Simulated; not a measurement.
# BH3Br (doublet): B3LYP, r2SCANh, CAM-B3LYP over a scan of the distance B1–H4 along a hydrogen transfer, cc-pVDZ

How well do these functionals follow the top wave-function level for BH3Br (doublet) over a scan of the distance B1–H4 along a hydrogen transfer?

Program: an electronic-structure code, Gaussian basis. Level of theory: cc-pVDZ, all electrons in the functionals. These are calculated values, not measurements.

To be run: B3LYP, r2SCANh, CAM-B3LYP, at 1.110 Å; 1.194 Å; 1.245 Å; 1.296 Å; 1.348 Å; 1.399 Å; 1.451 Å; 1.502 Å; 1.554 Å.

16 further runs of the same task are left out: 9 for a known fault of the program, 1 for a mislabelled method, 6 that didn't finish.

## Step 1: The system

The geometry derives from fragments relaxed apart (PBE0/def2-TZVP) and kept rigid, so it is no stationary point. A hydrogen atom is moved between rigid fragments. No spin-orbit coupling is included. The filled d shell of Br may be among the frozen orbitals whatever the setting's name suggests; the logs give the count.

5 atoms, charge 0, spin multiplicity 2.

Atoms are counted from 1 here; the program's logs count them from 0.

Bond lengths: B1–H2 1.193 Å, B1–H3 1.193 Å, B1–H4 1.193 Å. Angles: H2–B1–H3 120.0°, H2–B1–H4 120.0°, H3–B1–H4 120.0°.

No dispersion term is added. B3LYP takes the VWN-RPA correlation.

The geometry shown and the zero of energy belong to the point 1.194 Å. The yardstick, UCCSDT(Q), and other wave-function levels (R restricted, U unrestricted, valence and pair active spaces) come from earlier runs.

## Step 2: B3LYP, 1.110 Å

in.yaml reads:

```yaml
crystal:
  periodic: [false, false, false]
  atoms:
    - {symbol: B, position_ang: [-2.627938, 0.000000, 0.000000]}
    - {symbol: H, position_ang: [-3.224671, 1.033571, 0.000000]}
    - {symbol: H, position_ang: [-3.224671, -1.033571, 0.000000]}
    - {symbol: H, position_ang: [-1.517938, 0.000000, 0.000000]}
    - {symbol: Br, position_ang: [0.456062, 0.000000, 0.000000]}
basis:
  gaussian: {orbitals: cc-pVDZ}
magnetization: {spin_polarized: true, initial_magnetization: 1}
hamiltonian: {xc: {name: B3LYP}}
```

Started as:

```sh
$ dft run in.yaml --threads 1 --pin off --events-out ev --progress --plain --max-ram 2393MiB
```

The log of the run, cut to the lines that bear on the results:

```text
Functional definition: B3LYP
  name "B3LYP"
  cite "Stephens, Devlin, Chabalowski & Frisch, J. Phys. Chem. 98, 11623 (1994) doi:10.1021/j100096a001"
  cite "Becke, Phys. Rev. A 38, 3098 (1988) doi:10.1103/PhysRevA.38.3098"
  cite "Lee, Yang & Parr, Phys. Rev. B 37, 785 (1988) doi:10.1103/PhysRevB.37.785"
  cite "Vosko, Wilk & Nusair, Can. J. Phys. 58, 1200 (1980) doi:10.1139/p80-159"
[...]
574 factors; integrals over basis functions are off by at most 1.3e-3 eV
[...]
mean field -70769.11037581 eV, -2600.7168372853 hartree, gradient 9.6e-6 eV, S^2 0.752026; 2 other end points of the search recorded, 0 dependent functions left out
reference -70769.11057877 eV, -2600.7168447436 hartree; 22, 21 occupied and 34, 35 virtual orbitals, 574 factors
Total energy: -70769.11057877 eV, -2600.7168447436 hartree
```

It took 2 s on 1 thread of Arm Neoverse V2, shared host.

From the report: ⟨S²⟩ of the determinant 0.752 (pure doublet: 0.75).

## Step 3: B3LYP, 1.194 Å

in.yaml reads:

```yaml
crystal:
  periodic: [false, false, false]
  atoms:
    - {symbol: B, position_ang: [-2.628835, 0.000000, 0.000000]}
    - {symbol: H, position_ang: [-3.225569, 1.033571, 0.000000]}
    - {symbol: H, position_ang: [-3.225569, -1.033571, 0.000000]}
    - {symbol: H, position_ang: [-1.435370, 0.000000, 0.000000]}
    - {symbol: Br, position_ang: [0.455165, 0.000000, 0.000000]}
basis:
  gaussian: {orbitals: cc-pVDZ}
magnetization: {spin_polarized: true, initial_magnetization: 1}
hamiltonian: {xc: {name: B3LYP}}
```

The command is unchanged.

The log of the run, cut to the lines that bear on the results:

```text
Functional definition: B3LYP
  name "B3LYP"
  cite "Stephens, Devlin, Chabalowski & Frisch, J. Phys. Chem. 98, 11623 (1994) doi:10.1021/j100096a001"
  cite "Becke, Phys. Rev. A 38, 3098 (1988) doi:10.1103/PhysRevA.38.3098"
  cite "Lee, Yang & Parr, Phys. Rev. B 37, 785 (1988) doi:10.1103/PhysRevB.37.785"
  cite "Vosko, Wilk & Nusair, Can. J. Phys. 58, 1200 (1980) doi:10.1139/p80-159"
[...]
575 factors; integrals over basis functions are off by at most 1.7e-3 eV
[...]
mean field -70769.26337649 eV, -2600.7224599563 hartree, gradient 1.1e-5 eV, S^2 0.752435; 3 other end points of the search recorded, 0 dependent functions left out
reference -70769.26357879 eV, -2600.7224673909 hartree; 22, 21 occupied and 34, 35 virtual orbitals, 575 factors
Total energy: -70769.26357879 eV, -2600.7224673909 hartree
```

Run time: 2.3 s. Hardware: 1 thread of Arm Neoverse V2, shared host.

From the report: ⟨S²⟩ of the determinant 0.752 (pure doublet: 0.75).

## Step 4: B3LYP, 1.245 Å

in.yaml reads:

```yaml
crystal:
  periodic: [false, false, false]
  atoms:
    - {symbol: B, position_ang: [-2.629390, 0.000000, 0.000000]}
    - {symbol: H, position_ang: [-3.226123, 1.033571, 0.000000]}
    - {symbol: H, position_ang: [-3.226123, -1.033571, 0.000000]}
    - {symbol: H, position_ang: [-1.384390, 0.000000, 0.000000]}
    - {symbol: Br, position_ang: [0.454610, 0.000000, 0.000000]}
basis:
  gaussian: {orbitals: cc-pVDZ}
magnetization: {spin_polarized: true, initial_magnetization: 1}
hamiltonian: {xc: {name: B3LYP}}
```

Launched as before.

The log of the run, cut to the lines that bear on the results:

```text
Functional definition: B3LYP
  name "B3LYP"
  cite "Stephens, Devlin, Chabalowski & Frisch, J. Phys. Chem. 98, 11623 (1994) doi:10.1021/j100096a001"
  cite "Becke, Phys. Rev. A 38, 3098 (1988) doi:10.1103/PhysRevA.38.3098"
  cite "Lee, Yang & Parr, Phys. Rev. B 37, 785 (1988) doi:10.1103/PhysRevB.37.785"
  cite "Vosko, Wilk & Nusair, Can. J. Phys. 58, 1200 (1980) doi:10.1139/p80-159"
[...]
576 factors; integrals over basis functions are off by at most 1.8e-3 eV
[...]
mean field -70769.27548999 eV, -2600.7229051194 hartree, gradient 1.1e-5 eV, S^2 0.752786; 1 other end points of the search recorded, 0 dependent functions left out
reference -70769.27569196 eV, -2600.7229125417 hartree; 22, 21 occupied and 34, 35 virtual orbitals, 576 factors
Total energy: -70769.27569196 eV, -2600.7229125417 hartree
```

Run time: 2 s. Hardware: 1 thread of Arm Neoverse V2, shared host.

From the report: ⟨S²⟩ of the determinant 0.753 (pure doublet: 0.75).

From 1.194 Å: -0.3 kcal/mol.

## Step 5: B3LYP, 1.296 Å

in.yaml reads:

```yaml
crystal:
  periodic: [false, false, false]
  atoms:
    - {symbol: B, position_ang: [-2.629938, 0.000000, 0.000000]}
    - {symbol: H, position_ang: [-3.226671, 1.033571, 0.000000]}
    - {symbol: H, position_ang: [-3.226671, -1.033571, 0.000000]}
    - {symbol: H, position_ang: [-1.333938, 0.000000, 0.000000]}
    - {symbol: Br, position_ang: [0.454062, 0.000000, 0.000000]}
basis:
  gaussian: {orbitals: cc-pVDZ}
magnetization: {spin_polarized: true, initial_magnetization: 1}
hamiltonian: {xc: {name: B3LYP}}
```

Launched as before.

The log of the run, cut to the lines that bear on the results:

```text
Functional definition: B3LYP
  name "B3LYP"
  cite "Stephens, Devlin, Chabalowski & Frisch, J. Phys. Chem. 98, 11623 (1994) doi:10.1021/j100096a001"
  cite "Becke, Phys. Rev. A 38, 3098 (1988) doi:10.1103/PhysRevA.38.3098"
  cite "Lee, Yang & Parr, Phys. Rev. B 37, 785 (1988) doi:10.1103/PhysRevB.37.785"
  cite "Vosko, Wilk & Nusair, Can. J. Phys. 58, 1200 (1980) doi:10.1139/p80-159"
[...]
576 factors; integrals over basis functions are off by at most 1.9e-3 eV
[...]
mean field -70769.24630339 eV, -2600.7218325315 hartree, gradient 1.1e-5 eV, S^2 0.753202; 1 other end points of the search recorded, 0 dependent functions left out
reference -70769.24650512 eV, -2600.7218399452 hartree; 22, 21 occupied and 34, 35 virtual orbitals, 576 factors
Total energy: -70769.24650512 eV, -2600.7218399452 hartree
```

It took 2 s on 1 thread of Arm Neoverse V2, shared host.

From the report: ⟨S²⟩ of the determinant 0.753 (pure doublet: 0.75).

From 1.194 Å: +0.4 kcal/mol.

## Step 6: B3LYP, 1.348 Å

in.yaml reads:

```yaml
crystal:
  periodic: [false, false, false]
  atoms:
    - {symbol: B, position_ang: [-2.630497, 0.000000, 0.000000]}
    - {symbol: H, position_ang: [-3.227230, 1.033571, 0.000000]}
    - {symbol: H, position_ang: [-3.227230, -1.033571, 0.000000]}
    - {symbol: H, position_ang: [-1.282497, 0.000000, 0.000000]}
    - {symbol: Br, position_ang: [0.453503, 0.000000, 0.000000]}
basis:
  gaussian: {orbitals: cc-pVDZ}
magnetization: {spin_polarized: true, initial_magnetization: 1}
hamiltonian: {xc: {name: B3LYP}}
```

The command is unchanged.

The log of the run, cut to the lines that bear on the results:

```text
Functional definition: B3LYP
  name "B3LYP"
  cite "Stephens, Devlin, Chabalowski & Frisch, J. Phys. Chem. 98, 11623 (1994) doi:10.1021/j100096a001"
  cite "Becke, Phys. Rev. A 38, 3098 (1988) doi:10.1103/PhysRevA.38.3098"
  cite "Lee, Yang & Parr, Phys. Rev. B 37, 785 (1988) doi:10.1103/PhysRevB.37.785"
  cite "Vosko, Wilk & Nusair, Can. J. Phys. 58, 1200 (1980) doi:10.1139/p80-159"
[...]
576 factors; integrals over basis functions are off by at most 1.9e-3 eV
[...]
mean field -70769.18836387 eV, -2600.7197032936 hartree, gradient 6.4e-5 eV, S^2 0.753664; 1 other end points of the search recorded, 0 dependent functions left out
reference -70769.18856551 eV, -2600.7197107035 hartree; 22, 21 occupied and 34, 35 virtual orbitals, 576 factors
Total energy: -70769.18856551 eV, -2600.7197107035 hartree
```

It took 1.9 s on 1 thread of Arm Neoverse V2, shared host.

From the report: ⟨S²⟩ of the determinant 0.754 (pure doublet: 0.75).

From 1.194 Å: +1.7 kcal/mol.

## Step 7: B3LYP, 1.399 Å

in.yaml reads:

```yaml
crystal:
  periodic: [false, false, false]
  atoms:
    - {symbol: B, position_ang: [-2.631046, 0.000000, 0.000000]}
    - {symbol: H, position_ang: [-3.227779, 1.033571, 0.000000]}
    - {symbol: H, position_ang: [-3.227779, -1.033571, 0.000000]}
    - {symbol: H, position_ang: [-1.232046, 0.000000, 0.000000]}
    - {symbol: Br, position_ang: [0.452954, 0.000000, 0.000000]}
basis:
  gaussian: {orbitals: cc-pVDZ}
magnetization: {spin_polarized: true, initial_magnetization: 1}
hamiltonian: {xc: {name: B3LYP}}
```

Launched as before.

The log of the run, cut to the lines that bear on the results:

```text
Functional definition: B3LYP
  name "B3LYP"
  cite "Stephens, Devlin, Chabalowski & Frisch, J. Phys. Chem. 98, 11623 (1994) doi:10.1021/j100096a001"
  cite "Becke, Phys. Rev. A 38, 3098 (1988) doi:10.1103/PhysRevA.38.3098"
  cite "Lee, Yang & Parr, Phys. Rev. B 37, 785 (1988) doi:10.1103/PhysRevB.37.785"
  cite "Vosko, Wilk & Nusair, Can. J. Phys. 58, 1200 (1980) doi:10.1139/p80-159"
[...]
576 factors; integrals over basis functions are off by at most 1.8e-3 eV
[...]
mean field -70769.11476692 eV, -2600.7169986553 hartree, gradient 6.5e-5 eV, S^2 0.754089; 0 other end points of the search recorded, 0 dependent functions left out
reference -70769.11496862 eV, -2600.7170060678 hartree; 22, 21 occupied and 34, 35 virtual orbitals, 576 factors
Total energy: -70769.11496862 eV, -2600.7170060678 hartree
```

Wall time 1.8 s (1 thread of Arm Neoverse V2, shared host).

From the report: ⟨S²⟩ of the determinant 0.754 (pure doublet: 0.75).

From 1.194 Å: +3.4 kcal/mol.

## Step 8: B3LYP, 1.451 Å

in.yaml reads:

```yaml
crystal:
  periodic: [false, false, false]
  atoms:
    - {symbol: B, position_ang: [-2.631605, 0.000000, 0.000000]}
    - {symbol: H, position_ang: [-3.228338, 1.033571, 0.000000]}
    - {symbol: H, position_ang: [-3.228338, -1.033571, 0.000000]}
    - {symbol: H, position_ang: [-1.180605, 0.000000, 0.000000]}
    - {symbol: Br, position_ang: [0.452395, 0.000000, 0.000000]}
basis:
  gaussian: {orbitals: cc-pVDZ}
magnetization: {spin_polarized: true, initial_magnetization: 1}
hamiltonian: {xc: {name: B3LYP}}
```

Launched as before.

The log of the run, cut to the lines that bear on the results:

```text
Functional definition: B3LYP
  name "B3LYP"
  cite "Stephens, Devlin, Chabalowski & Frisch, J. Phys. Chem. 98, 11623 (1994) doi:10.1021/j100096a001"
  cite "Becke, Phys. Rev. A 38, 3098 (1988) doi:10.1103/PhysRevA.38.3098"
  cite "Lee, Yang & Parr, Phys. Rev. B 37, 785 (1988) doi:10.1103/PhysRevB.37.785"
  cite "Vosko, Wilk & Nusair, Can. J. Phys. 58, 1200 (1980) doi:10.1139/p80-159"
[...]
576 factors; integrals over basis functions are off by at most 1.6e-3 eV
[...]
mean field -70769.03065299 eV, -2600.7139075256 hartree, gradient 6.5e-5 eV, S^2 0.754393; 0 other end points of the search recorded, 0 dependent functions left out
reference -70769.03085495 eV, -2600.7139149474 hartree; 22, 21 occupied and 34, 35 virtual orbitals, 576 factors
Total energy: -70769.03085495 eV, -2600.7139149474 hartree
```

It took 1.8 s on 1 thread of Arm Neoverse V2, shared host.

From the report: ⟨S²⟩ of the determinant 0.754 (pure doublet: 0.75).

From 1.194 Å: +5.4 kcal/mol.

## Step 9: B3LYP, 1.502 Å

in.yaml reads:

```yaml
crystal:
  periodic: [false, false, false]
  atoms:
    - {symbol: B, position_ang: [-2.632153, 0.000000, 0.000000]}
    - {symbol: H, position_ang: [-3.228886, 1.033571, 0.000000]}
    - {symbol: H, position_ang: [-3.228886, -1.033571, 0.000000]}
    - {symbol: H, position_ang: [-1.130153, 0.000000, 0.000000]}
    - {symbol: Br, position_ang: [0.451847, 0.000000, 0.000000]}
basis:
  gaussian: {orbitals: cc-pVDZ}
magnetization: {spin_polarized: true, initial_magnetization: 1}
hamiltonian: {xc: {name: B3LYP}}
```

Same command.

The log of the run, cut to the lines that bear on the results:

```text
Functional definition: B3LYP
  name "B3LYP"
  cite "Stephens, Devlin, Chabalowski & Frisch, J. Phys. Chem. 98, 11623 (1994) doi:10.1021/j100096a001"
  cite "Becke, Phys. Rev. A 38, 3098 (1988) doi:10.1103/PhysRevA.38.3098"
  cite "Lee, Yang & Parr, Phys. Rev. B 37, 785 (1988) doi:10.1103/PhysRevB.37.785"
  cite "Vosko, Wilk & Nusair, Can. J. Phys. 58, 1200 (1980) doi:10.1139/p80-159"
[...]
576 factors; integrals over basis functions are off by at most 1.4e-3 eV
[...]
mean field -70768.94341692 eV, -2600.7107016590 hartree, gradient 6.5e-5 eV, S^2 0.754477; 0 other end points of the search recorded, 0 dependent functions left out
reference -70768.94361929 eV, -2600.7107090959 hartree; 22, 21 occupied and 34, 35 virtual orbitals, 576 factors
Total energy: -70768.94361929 eV, -2600.7107090959 hartree
```

It took 1.9 s on 1 thread of Arm Neoverse V2, shared host.

From the report: ⟨S²⟩ of the determinant 0.754 (pure doublet: 0.75).

From 1.194 Å: +7.4 kcal/mol.

## Step 10: B3LYP, 1.554 Å

in.yaml reads:

```yaml
crystal:
  periodic: [false, false, false]
  atoms:
    - {symbol: B, position_ang: [-2.632712, 0.000000, 0.000000]}
    - {symbol: H, position_ang: [-3.229445, 1.033571, 0.000000]}
    - {symbol: H, position_ang: [-3.229445, -1.033571, 0.000000]}
    - {symbol: H, position_ang: [-1.078712, 0.000000, 0.000000]}
    - {symbol: Br, position_ang: [0.451288, 0.000000, 0.000000]}
basis:
  gaussian: {orbitals: cc-pVDZ}
magnetization: {spin_polarized: true, initial_magnetization: 1}
hamiltonian: {xc: {name: B3LYP}}
```

The command is unchanged.

The log of the run, cut to the lines that bear on the results:

```text
Functional definition: B3LYP
  name "B3LYP"
  cite "Stephens, Devlin, Chabalowski & Frisch, J. Phys. Chem. 98, 11623 (1994) doi:10.1021/j100096a001"
  cite "Becke, Phys. Rev. A 38, 3098 (1988) doi:10.1103/PhysRevA.38.3098"
  cite "Lee, Yang & Parr, Phys. Rev. B 37, 785 (1988) doi:10.1103/PhysRevB.37.785"
  cite "Vosko, Wilk & Nusair, Can. J. Phys. 58, 1200 (1980) doi:10.1139/p80-159"
[...]
576 factors; integrals over basis functions are off by at most 1.3e-3 eV
[...]
mean field -70768.84933688 eV, -2600.7072442815 hartree, gradient 4.9e-5 eV, S^2 0.754303; 0 other end points of the search recorded, 0 dependent functions left out
reference -70768.84953979 eV, -2600.7072517383 hartree; 22, 21 occupied and 34, 35 virtual orbitals, 576 factors
Total energy: -70768.84953979 eV, -2600.7072517383 hartree
```

It took 1.8 s on 1 thread of Arm Neoverse V2, shared host.

From the report: ⟨S²⟩ of the determinant 0.754 (pure doublet: 0.75).

From 1.194 Å: +9.5 kcal/mol.

(Part 1 of 3 ends here.)
